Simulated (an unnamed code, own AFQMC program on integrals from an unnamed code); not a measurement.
# TiSiH3BrOF (doublet): quantum Monte Carlo beside coupled cluster as a fragment species, def2-SVP

How near does AFQMC come to the top of the ladder for TiSiH3BrOF (doublet)?

Computed with the unnamed code, Gaussian basis, and an in-house AFQMC program on its integrals; all values are calculated. Level: def2-SVP, frozen cores.

Plan: PBE (unrestricted); CCSD(T) on UHF; r2SCAN (unrestricted); CCSD(T) on UHF; PBE0 (unrestricted); MP2 on UHF; PBE (unrestricted); B3LYP (unrestricted); r2SCAN (unrestricted); PBE0 (unrestricted); B3LYP (unrestricted); wB97M-V (unrestricted); B2PLYP (unrestricted); wB97M-V (unrestricted); B2PLYP (unrestricted); Phaseless AFQMC, CISD trial on UHF.

20 further runs of the same task are left out: 5 that didn't finish, 15 set aside as unsound or not needed.

### 1 The geometry

The geometry is a PBE0/def2-SVP stationary point (not a proven minimum). No spin-orbit coupling is included. The filled d shell of Br may be among the frozen orbitals whatever the setting's name suggests; the logs give the count.

8 atoms, charge 0, spin multiplicity 2.

Atoms are counted from 1 here; the program's logs count them from 0.

Bond lengths: Ti1–F2 1.752 Å, Ti1–Br3 2.374 Å, Ti1–O4 1.775 Å, O4–Si5 1.674 Å, Si5–H6 1.491 Å, Si5–H7 1.491 Å, Si5–H8 1.491 Å. Angles: F2–Ti1–Br3 120.5°, F2–Ti1–O4 120.0°, Br3–Ti1–O4 119.5°, Ti1–O4–Si5 175.4°, O4–Si5–H6 109.2°, O4–Si5–H7 109.0°, O4–Si5–H8 109.3°, H6–Si5–H7 109.7°, H6–Si5–H8 109.7°, H7–Si5–H8 109.9°.

### 2 PBE (unrestricted)

in.yaml reads:

```yaml
crystal:
  periodic: [false, false, false]
  atoms:
    - {symbol: Ti, position_ang: [-0.952395, -0.305417, -1.508855]}
    - {symbol: F, position_ang: [-0.383803, -1.343358, -2.800533]}
    - {symbol: Br, position_ang: [-3.233263, -0.338734, -0.850277]}
    - {symbol: O, position_ang: [0.180927, 0.776402, -0.675122]}
    - {symbol: Si, position_ang: [1.148824, 1.831876, 0.191351]}
    - {symbol: H, position_ang: [2.444957, 2.010216, -0.524140]}
    - {symbol: H, position_ang: [1.396865, 1.262125, 1.546999]}
    - {symbol: H, position_ang: [0.456889, 3.147290, 0.312978]}
basis:
  gaussian: {orbitals: def2-SVP}
magnetization: {spin_polarized: true, initial_magnetization: 1}
hamiltonian: {xc: {name: PBE}}
output: {orbitals: {seedname: orbitals}}
```

Launch:

```console
$ dft run in.yaml --threads 1 --pin off --events-out ev --progress --plain --max-ram 5632MiB --backend cpu
```

Log:

```text
Functional definition: PBE
  name "PBE"
  cite "Perdew, Burke & Ernzerhof, Phys. Rev. Lett. 77, 3865 (1996) doi:10.1103/PhysRevLett.77.3865"
  parent pbe
  parameter kappa = 0.804
  parameter beta = 0.06672455060314922
  exchange = pbe_x(kappa = kappa, mu = beta*pi^2/3)
  correlation = pbe_c(beta = beta)
1386 factors; their error is unknown
mean field evaluation 1: about -105806.9897 eV, gradient 4.7e1 eV
mean field evaluation 2: about -105673.9952 eV, gradient 1.9e2 eV
mean field evaluation 4: about -105792.4757 eV, gradient 7.4e1 eV
mean field evaluation 8: about -105814.8816 eV, gradient 1.2e-1 eV
mean field evaluation 16: about -105814.8355 eV, gradient 7.4e-1 eV
mean field -105814.88166472 eV, -3888.6251772757 hartree, gradient 1.3e-5 eV, S^2 0.754192; 6 other end points of the search recorded, 0 dependent functions left out
reference -105814.88174388 eV, -3888.6251801847 hartree; 46, 45 occupied and 78, 79 virtual orbitals, 1386 factors
Total energy: -105814.88174388 eV, -3888.6251801847 hartree
```

Run time: 12 s. Hardware: 1 thread of AMD EPYC 7R13 (Zen 3), shared host; peak memory 4.2 GiB.

From the report: ⟨S²⟩ of the determinant 0.754 (pure doublet: 0.75).

### 3 CCSD(T) on UHF

Changes to in.yaml since step 2:

```diff
@@ -14,3 +14,2 @@
 magnetization: {spin_polarized: true, initial_magnetization: 1}
-hamiltonian: {xc: {name: PBE}}
-output: {orbitals: {seedname: orbitals}}
+correlation: {method: ccsd_t, electrons: outside_noble_gas, hamiltonian_folder: ham}
```

Launch:

```console
$ dft run in.yaml --threads 1 --pin off --events-out ev --progress --plain --max-ram 16896MiB --backend cuda --devices 0, --max-vram 18GiB
```

Log, cut to the lines that bear on the results:

```text
Functional definition: HF
  name "HF"
  cite "Fock, Z. Phys. 61, 126 (1930) doi:10.1007/BF01340294"
  parent pbe
[...]
1224 factors; integrals over basis functions are off by at most 1.2e-3 eV
[...]
mean field -105727.55055823 eV, -3885.4158183073 hartree, gradient 5.0e-6 eV, S^2 0.754952; 11 other end points of the search recorded, 0 dependent functions left out
determinant -105727.55055823 eV, -3885.4158183073 hartree, with singles and doubles -105746.69999413 eV, -3886.1195470965 hartree
determinant -105727.33399597 eV, -3885.4078597910 hartree, with singles and doubles -105746.33460445 eV, -3886.1061192734 hartree
determinant -105726.87303046 eV, -3885.3909196209 hartree, with singles and doubles -105745.84852136 eV, -3886.0882560495 hartree
determinant -105725.27385599 eV, -3885.3321510432 hartree, with singles and doubles -105744.32866704 eV, -3886.0324024335 hartree
determinant -105727.55055823 eV, -3885.4158183073 hartree, with singles and doubles -105746.70622499 eV, -3886.1197760765 hartree
determinant -105727.33399597 eV, -3885.4078597910 hartree, with singles and doubles -105746.33601421 eV, -3886.1061710814 hartree
30 core orbitals not correlated: weight in the atoms' cores, before any rotation towards them, 0.972 or more for the frozen orbitals, at most 0.026 for the correlated occupied ones
reference -105727.55055823 eV, -3885.4158183073 hartree; 16, 15 occupied and 78, 79 virtual orbitals, 1224 factors
second order -18.21348688 eV of doubles, -0.00000000 eV of singles
cycle   1  -19.15566136 eV  change    5.4e-6 eV  update   3.6e-6
perturbative correction -0.57296832 eV, -0.0210561974 hartree
Total energy: -105747.27918791 eV, -3886.1408320753 hartree
```

It took 13 s on 1 × NVIDIA H100 80GB HBM3 with 1 thread of AMD EPYC 7R13 (Zen 3), shared host; peak host memory 4.2 GiB.

From the report: ⟨S²⟩ of the determinant 0.755 (pure doublet: 0.75); correlation -19.7286 eV; T1 0.023; largest double amplitude 0.03.

This run also writes the integrals to the folder ham.

### 4 r2SCAN (unrestricted)

Changes to in.yaml since step 3:

```diff
@@ -14,2 +14,2 @@
 magnetization: {spin_polarized: true, initial_magnetization: 1}
-correlation: {method: ccsd_t, electrons: outside_noble_gas, hamiltonian_folder: ham}
+hamiltonian: {xc: {name: r2SCAN}}
```

Launch:

```console
$ dft run in.yaml --threads 1 --pin off --events-out ev --progress --plain --max-ram 5632MiB --backend cpu
```

Log, cut to the lines that bear on the results:

```text
Functional definition: r2SCAN
  name "r2SCAN"
  cite "Furness, Kaplan, Ning, Perdew & Sun, J. Phys. Chem. Lett. 11, 8208 (2020) doi:10.1021/acs.jpclett.0c02405"
  cite "Furness, Kaplan, Ning, Perdew & Sun, J. Phys. Chem. Lett. 11, 9248 (2020) doi:10.1021/acs.jpclett.0c03077"
  parent r2scan
[...]
1386 factors; their error is unknown
[...]
mean field -105836.73367090 eV, -3889.4282236908 hartree, gradient 2.6e-5 eV, S^2 0.755384; 5 other end points of the search recorded, 0 dependent functions left out
reference -105836.73371084 eV, -3889.4282251586 hartree; 46, 45 occupied and 78, 79 virtual orbitals, 1386 factors
Total energy: -105836.73371084 eV, -3889.4282251586 hartree
```

It took 30 s on 1 thread of AMD EPYC 7R13 (Zen 3), shared host; peak memory 4.2 GiB.

From the report: ⟨S²⟩ of the determinant 0.755 (pure doublet: 0.75).

### 5 CCSD(T) on UHF

Changes to in.yaml since step 4:

```diff
@@ -12,4 +12,4 @@
 basis:
-  gaussian: {orbitals: def2-SVP}
+  gaussian: {orbitals: def2-TZVPP}
 magnetization: {spin_polarized: true, initial_magnetization: 1}
-hamiltonian: {xc: {name: r2SCAN}}
+correlation: {method: ccsd_t, electrons: outside_noble_gas}
```

Launch:

```console
$ dft run in.yaml --threads 1 --pin off --events-out ev --progress --plain --max-ram 16896MiB --backend cuda --devices 0, --max-vram 18GiB
```

Log, cut to the lines that bear on the results:

```text
Functional definition: HF
  name "HF"
  cite "Fock, Z. Phys. 61, 126 (1930) doi:10.1007/BF01340294"
  parent pbe
[...]
1654 factors; integrals over basis functions are off by at most 7.7e-4 eV
[...]
mean field -105748.28300777 eV, -3886.1777217750 hartree, gradient 4.3e-6 eV, S^2 0.755117; 10 other end points of the search recorded, 0 dependent functions left out
determinant -105748.28300777 eV, -3886.1777217750 hartree, with singles and doubles -105772.98347064 eV, -3887.0854470426 hartree
determinant -105748.03618329 eV, -3886.1686511427 hartree, with singles and doubles -105772.61331182 eV, -3887.0718439571 hartree
determinant -105747.58098703 eV, -3886.1519229886 hartree, with singles and doubles -105772.14054089 eV, -3887.0544699460 hartree
determinant -105745.99043581 eV, -3886.0934713093 hartree, with singles and doubles -105770.65669094 eV, -3886.9999394661 hartree
determinant -105748.28300777 eV, -3886.1777217750 hartree, with singles and doubles -105772.87908060 eV, -3887.0816107795 hartree
determinant -105748.03618329 eV, -3886.1686511427 hartree, with singles and doubles -105772.49908794 eV, -3887.0676463068 hartree
30 core orbitals not correlated: weight in the atoms' cores, before any rotation towards them, 0.965 or more for the frozen orbitals, at most 0.033 for the correlated occupied ones
reference -105748.28300777 eV, -3886.1777217750 hartree; 16, 15 occupied and 212, 213 virtual orbitals, 1654 factors
second order -23.73402088 eV of doubles, -0.00000000 eV of singles
cycle   1  -24.59607641 eV  change   -3.6e-6 eV  update   3.4e-6
perturbative correction -1.03013721 eV, -0.0378568442 hartree
Total energy: -105773.90922139 eV, -3887.1194677554 hartree
```

It took 43 s on 1 × NVIDIA H100 80GB HBM3 with 1 thread of AMD EPYC 7R13 (Zen 3), shared host; peak host memory 4.2 GiB.

From the report: ⟨S²⟩ of the determinant 0.755 (pure doublet: 0.75); correlation -25.6262 eV; T1 0.022; largest double amplitude 0.03.

### 6 PBE0 (unrestricted)

Changes to in.yaml since step 5:

```diff
@@ -12,4 +12,5 @@
 basis:
-  gaussian: {orbitals: def2-TZVPP}
+  gaussian: {orbitals: def2-SVP}
 magnetization: {spin_polarized: true, initial_magnetization: 1}
-correlation: {method: ccsd_t, electrons: outside_noble_gas}
+hamiltonian: {xc: {name: PBE0}}
+output: {orbitals: {seedname: orbitals}}
```

Launch:

```console
$ dft run in.yaml --threads 1 --pin off --events-out ev --progress --plain --max-ram 5632MiB --backend cpu
```

Log, cut to the lines that bear on the results:

```text
Functional definition: PBE0
  name "PBE0"
  cite "Adamo & Barone, J. Chem. Phys. 110, 6158 (1999) doi:10.1063/1.478522"
  cite "Perdew, Burke & Ernzerhof, Phys. Rev. Lett. 77, 3865 (1996) doi:10.1103/PhysRevLett.77.3865"
  parent pbe
[...]
1224 factors; integrals over basis functions are off by at most 1.2e-3 eV
[...]
mean field -105818.49913912 eV, -3888.7581170076 hartree, gradient 2.1e-5 eV, S^2 0.754286; 4 other end points of the search recorded, 0 dependent functions left out
reference -105818.49920423 eV, -3888.7581194006 hartree; 46, 45 occupied and 78, 79 virtual orbitals, 1224 factors
Total energy: -105818.49920423 eV, -3888.7581194006 hartree
```

Run time: 23 s. Hardware: 1 thread of AMD EPYC 7R13 (Zen 3), shared host; peak memory 4.2 GiB.

From the report: ⟨S²⟩ of the determinant 0.754 (pure doublet: 0.75).

### 7 MP2 on UHF

Changes to in.yaml since step 6:

```diff
@@ -12,5 +12,4 @@
 basis:
-  gaussian: {orbitals: def2-SVP}
+  gaussian: {orbitals: "def2-QZVPP.json"}
 magnetization: {spin_polarized: true, initial_magnetization: 1}
-hamiltonian: {xc: {name: PBE0}}
-output: {orbitals: {seedname: orbitals}}
+correlation: {method: mp2, electrons: outside_noble_gas}
```

Launch:

```console
$ dft run in.yaml --threads 1 --pin off --events-out ev --progress --plain --max-ram 16896MiB --backend cuda --devices 0, --max-vram 18GiB
```

Log, cut to the lines that bear on the results:

```text
Functional definition: HF
  name "HF"
  cite "Fock, Z. Phys. 61, 126 (1930) doi:10.1007/BF01340294"
  parent pbe
[...]
2868 factors; integrals over basis functions are off by at most 8.0e-4 eV
[...]
mean field -105750.53425066 eV, -3886.2604534251 hartree, gradient 3.0e-6 eV, S^2 0.755168; 6 other end points of the search recorded, 0 dependent functions left out
30 core orbitals not correlated: weight in the atoms' cores, before any rotation towards them, 0.964 or more for the frozen orbitals, at most 0.034 for the correlated occupied ones
reference -105750.53425066 eV, -3886.2604534251 hartree; 16, 15 occupied and 410, 411 virtual orbitals, 2868 factors
second order -25.77792867 eV of doubles, -0.00000000 eV of singles
Total energy: -105776.31217933 eV, -3887.2077748309 hartree
```

Wall time 18 s (1 × NVIDIA H100 80GB HBM3 with 1 thread of AMD EPYC 7R13 (Zen 3), shared host); peak host memory 4.2 GiB.

From the report: ⟨S²⟩ of the determinant 0.755 (pure doublet: 0.75).

### 8 PBE (unrestricted)

Changes to in.yaml since step 7:

```diff
@@ -12,4 +12,5 @@
 basis:
-  gaussian: {orbitals: "def2-QZVPP.json"}
+  gaussian: {orbitals: def2-TZVP}
 magnetization: {spin_polarized: true, initial_magnetization: 1}
-correlation: {method: mp2, electrons: outside_noble_gas}
+hamiltonian: {xc: {name: PBE}}
+output: {orbitals: {seedname: orbitals}}
```

Same command.

Log:

```text
Functional definition: PBE
  name "PBE"
  cite "Perdew, Burke & Ernzerhof, Phys. Rev. Lett. 77, 3865 (1996) doi:10.1103/PhysRevLett.77.3865"
  parent pbe
  parameter kappa = 0.804
  parameter beta = 0.06672455060314922
  exchange = pbe_x(kappa = kappa, mu = beta*pi^2/3)
  correlation = pbe_c(beta = beta)
1480 factors; their error is unknown
mean field evaluation 1: about -105823.5482 eV, gradient 5.7e1 eV
mean field evaluation 2: about -105738.0764 eV, gradient 1.4e2 eV
mean field evaluation 4: about -105824.3345 eV, gradient 5.6e1 eV
mean field evaluation 8: about -105835.2610 eV, gradient 5.8e-1 eV
mean field evaluation 16: about -105835.2306 eV, gradient 2.4e-3 eV
mean field evaluation 32: about -105835.1617 eV, gradient 1.0e0 eV
mean field -105835.23059322 eV, -3889.3729866048 hartree, gradient 1.2e-5 eV, S^2 0.753894; 6 other end points of the search recorded, 0 dependent functions left out
reference -105835.23065281 eV, -3889.3729887949 hartree; 46, 45 occupied and 164, 165 virtual orbitals, 1480 factors
Total energy: -105835.23065281 eV, -3889.3729887949 hartree
```

It took 4.9 s on 1 × NVIDIA H100 80GB HBM3 with 1 thread of AMD EPYC 7R13 (Zen 3), shared host; peak host memory 4.2 GiB.

From the report: ⟨S²⟩ of the determinant 0.754 (pure doublet: 0.75).

### 9 B3LYP (unrestricted)

Changes to in.yaml since step 8:

```diff
@@ -12,5 +12,4 @@
 basis:
-  gaussian: {orbitals: def2-TZVP}
+  gaussian: {orbitals: def2-SVP}
 magnetization: {spin_polarized: true, initial_magnetization: 1}
-hamiltonian: {xc: {name: PBE}}
-output: {orbitals: {seedname: orbitals}}
+hamiltonian: {xc: {name: B3LYP}}
```

Launch:

```console
$ dft run in.yaml --threads 1 --pin off --events-out ev --progress --plain --max-ram 5632MiB --backend cpu
```

Log, cut to the lines that bear on the results:

```text
Functional definition: B3LYP
  name "B3LYP"
  cite "Stephens, Devlin, Chabalowski & Frisch, J. Phys. Chem. 98, 11623 (1994) doi:10.1021/j100096a001"
  cite "Becke, Phys. Rev. A 38, 3098 (1988) doi:10.1103/PhysRevA.38.3098"
  cite "Lee, Yang & Parr, Phys. Rev. B 37, 785 (1988) doi:10.1103/PhysRevB.37.785"
  cite "Vosko, Wilk & Nusair, Can. J. Phys. 58, 1200 (1980) doi:10.1139/p80-159"
[...]
1224 factors; integrals over basis functions are off by at most 1.2e-3 eV
[...]
mean field -105842.11230130 eV, -3889.6258847123 hartree, gradient 2.3e-5 eV, S^2 0.753198; 4 other end points of the search recorded, 0 dependent functions left out
reference -105842.11265655 eV, -3889.6258977675 hartree; 46, 45 occupied and 78, 79 virtual orbitals, 1224 factors
Total energy: -105842.11265655 eV, -3889.6258977675 hartree
```

Wall time 18 s (1 thread of AMD EPYC 7R13 (Zen 3), shared host); peak memory 4.2 GiB.

From the report: ⟨S²⟩ of the determinant 0.753 (pure doublet: 0.75).

### 10 r2SCAN (unrestricted)

Changes to in.yaml since step 9:

```diff
@@ -12,4 +12,4 @@
 basis:
-  gaussian: {orbitals: def2-SVP}
+  gaussian: {orbitals: def2-TZVP}
 magnetization: {spin_polarized: true, initial_magnetization: 1}
-hamiltonian: {xc: {name: B3LYP}}
+hamiltonian: {xc: {name: r2SCAN}}
```

Launch:

```console
$ dft run in.yaml --threads 1 --pin off --events-out ev --progress --plain --max-ram 16896MiB --backend cuda --devices 0, --max-vram 18GiB
```

Log, cut to the lines that bear on the results:

```text
Functional definition: r2SCAN
  name "r2SCAN"
  cite "Furness, Kaplan, Ning, Perdew & Sun, J. Phys. Chem. Lett. 11, 8208 (2020) doi:10.1021/acs.jpclett.0c02405"
  cite "Furness, Kaplan, Ning, Perdew & Sun, J. Phys. Chem. Lett. 11, 9248 (2020) doi:10.1021/acs.jpclett.0c03077"
  parent r2scan
[...]
1480 factors; their error is unknown
[...]
mean field -105856.76015230 eV, -3890.1641833078 hartree, gradient 3.1e-5 eV, S^2 0.755181; 5 other end points of the search recorded, 0 dependent functions left out
reference -105856.76017412 eV, -3890.1641841099 hartree; 46, 45 occupied and 164, 165 virtual orbitals, 1480 factors
Total energy: -105856.76017412 eV, -3890.1641841099 hartree
```

Wall time 7 s (1 × NVIDIA H100 80GB HBM3 with 1 thread of AMD EPYC 7R13 (Zen 3), shared host); peak host memory 4.2 GiB.

From the report: ⟨S²⟩ of the determinant 0.755 (pure doublet: 0.75).

### 11 PBE0 (unrestricted)

Changes to in.yaml since step 10:

```diff
@@ -14,2 +14,3 @@
 magnetization: {spin_polarized: true, initial_magnetization: 1}
-hamiltonian: {xc: {name: r2SCAN}}
+hamiltonian: {xc: {name: PBE0}}
+output: {orbitals: {seedname: orbitals}}
```

The command is unchanged.

Log, cut to the lines that bear on the results:

```text
Functional definition: PBE0
  name "PBE0"
  cite "Adamo & Barone, J. Chem. Phys. 110, 6158 (1999) doi:10.1063/1.478522"
  cite "Perdew, Burke & Ernzerhof, Phys. Rev. Lett. 77, 3865 (1996) doi:10.1103/PhysRevLett.77.3865"
  parent pbe
[...]
1586 factors; their error is unknown
[...]
mean field -105838.77620417 eV, -3889.5032854040 hartree, gradient 2.2e-5 eV, S^2 0.754056; 4 other end points of the search recorded, 0 dependent functions left out
reference -105838.77624700 eV, -3889.5032869780 hartree; 46, 45 occupied and 164, 165 virtual orbitals, 1586 factors
Total energy: -105838.77624700 eV, -3889.5032869780 hartree
```

Wall time 7.5 s (1 × NVIDIA H100 80GB HBM3 with 1 thread of AMD EPYC 7R13 (Zen 3), shared host); peak host memory 4.2 GiB.

From the report: ⟨S²⟩ of the determinant 0.754 (pure doublet: 0.75).

### 12 B3LYP (unrestricted)

Changes to in.yaml since step 11:

```diff
@@ -14,3 +14,2 @@
 magnetization: {spin_polarized: true, initial_magnetization: 1}
-hamiltonian: {xc: {name: PBE0}}
-output: {orbitals: {seedname: orbitals}}
+hamiltonian: {xc: {name: B3LYP}}
```

Launched as before.

Log, cut to the lines that bear on the results:

```text
Functional definition: B3LYP
  name "B3LYP"
  cite "Stephens, Devlin, Chabalowski & Frisch, J. Phys. Chem. 98, 11623 (1994) doi:10.1021/j100096a001"
  cite "Becke, Phys. Rev. A 38, 3098 (1988) doi:10.1103/PhysRevA.38.3098"
  cite "Lee, Yang & Parr, Phys. Rev. B 37, 785 (1988) doi:10.1103/PhysRevB.37.785"
  cite "Vosko, Wilk & Nusair, Can. J. Phys. 58, 1200 (1980) doi:10.1139/p80-159"
[...]
1576 factors; their error is unknown
[...]
mean field -105862.58575680 eV, -3890.3782703247 hartree, gradient 1.2e-5 eV, S^2 0.752995; 4 other end points of the search recorded, 0 dependent functions left out
reference -105862.58606747 eV, -3890.3782817416 hartree; 46, 45 occupied and 164, 165 virtual orbitals, 1576 factors
Total energy: -105862.58606747 eV, -3890.3782817416 hartree
```

Run time: 6.5 s. Hardware: 1 × NVIDIA H100 80GB HBM3 with 1 thread of AMD EPYC 7R13 (Zen 3), shared host; peak host memory 4.2 GiB.

From the report: ⟨S²⟩ of the determinant 0.753 (pure doublet: 0.75).

### 13 wB97M-V (unrestricted)

Changes to in.yaml since step 12:

```diff
@@ -14,2 +14,3 @@
 magnetization: {spin_polarized: true, initial_magnetization: 1}
-hamiltonian: {xc: {name: B3LYP}}
+hamiltonian: {xc: {name: wB97M-V}}
+output: {orbitals: {seedname: orbitals}}
```

Same command.

Log, cut to the lines that bear on the results:

```text
Functional definition: wB97M-V
  name "wB97M-V"
  cite "Mardirossian & Head-Gordon, J. Chem. Phys. 144, 214110 (2016) doi:10.1063/1.4952647"
  cite "Becke, J. Chem. Phys. 107, 8554 (1997) doi:10.1063/1.475007"
  cite "Vydrov & Van Voorhis, J. Chem. Phys. 133, 244103 (2010) doi:10.1063/1.3521275"
  # Of w^i u^j: cxij and so on, Table III.
[...]
  gx(w, u) = 1 - cx + cx01*u + cx10*w
  gss(w, u) = css00 + css04*u^4 + css10*w + css20*w^2 + css43*w^4*u^3
  gos(w, u) = cos00 + cos10*w + (cos20 + cos21*u)*w^2 + (cos60 + cos61*u)*w^6
[...]
      + integral(e_c_pw_mod_opposite_spin*gos(b97_w_opposite, b97_u_opposite)) + vv10(b, c)
1550 factors; their error is unknown
310 factors; integrals over basis functions are off by at most 3.6e-5 eV
[...]
mean field -105853.09391559 eV, -3890.0294515940 hartree, gradient 1.6e-5 eV, S^2 0.751930; 4 other end points of the search recorded, 0 dependent functions left out
reference -105853.09398137 eV, -3890.0294540111 hartree; 46, 45 occupied and 164, 165 virtual orbitals, 1550 factors
Total energy: -105853.09398137 eV, -3890.0294540111 hartree
```

Run time: 15 s. Hardware: 1 × NVIDIA H100 80GB HBM3 with 1 thread of AMD EPYC 7R13 (Zen 3), shared host; peak host memory 4.2 GiB.

From the report: ⟨S²⟩ of the determinant 0.752 (pure doublet: 0.75).

### 14 B2PLYP (unrestricted)

Changes to in.yaml since step 13:

```diff
@@ -14,3 +14,3 @@
 magnetization: {spin_polarized: true, initial_magnetization: 1}
-hamiltonian: {xc: {name: wB97M-V}}
-output: {orbitals: {seedname: orbitals}}
+hamiltonian: {xc: {name: B2PLYP}}
+correlation: {electrons: outside_noble_gas}
```

Launched as before.

Log, cut to the lines that bear on the results:

```text
Functional definition: B2PLYP
  name "B2PLYP"
  cite "Grimme, J. Chem. Phys. 124, 034108 (2006) doi:10.1063/1.2148954"
  cite "Becke, Phys. Rev. A 38, 3098 (1988) doi:10.1103/PhysRevA.38.3098"
  cite "Lee, Yang & Parr, Phys. Rev. B 37, 785 (1988) doi:10.1103/PhysRevB.37.785"
[...]
1504 factors; integrals over basis functions are off by at most 8.9e-4 eV
[...]
mean field -105828.53746405 eV, -3889.1270186449 hartree, gradient 6.8e-6 eV, S^2 0.753550; 4 other end points of the search recorded, 0 dependent functions left out
30 core orbitals not correlated: weight in the atoms' cores, before any rotation towards them, 0.973 or more for the frozen orbitals, at most 0.024 for the correlated occupied ones
reference -105828.53765932 eV, -3889.1270258208 hartree; 16, 15 occupied and 164, 165 virtual orbitals, 1504 factors
second order -29.15033979 eV of doubles, -0.00000000 eV of singles
Total energy: -105836.40825106 eV, -3889.4162647325 hartree
```

Wall time 4.1 s (1 × NVIDIA H100 80GB HBM3 with 1 thread of AMD EPYC 7R13 (Zen 3), shared host); peak host memory 4.2 GiB.

From the report: ⟨S²⟩ of the determinant 0.754 (pure doublet: 0.75).

[end of part 1 of 2]
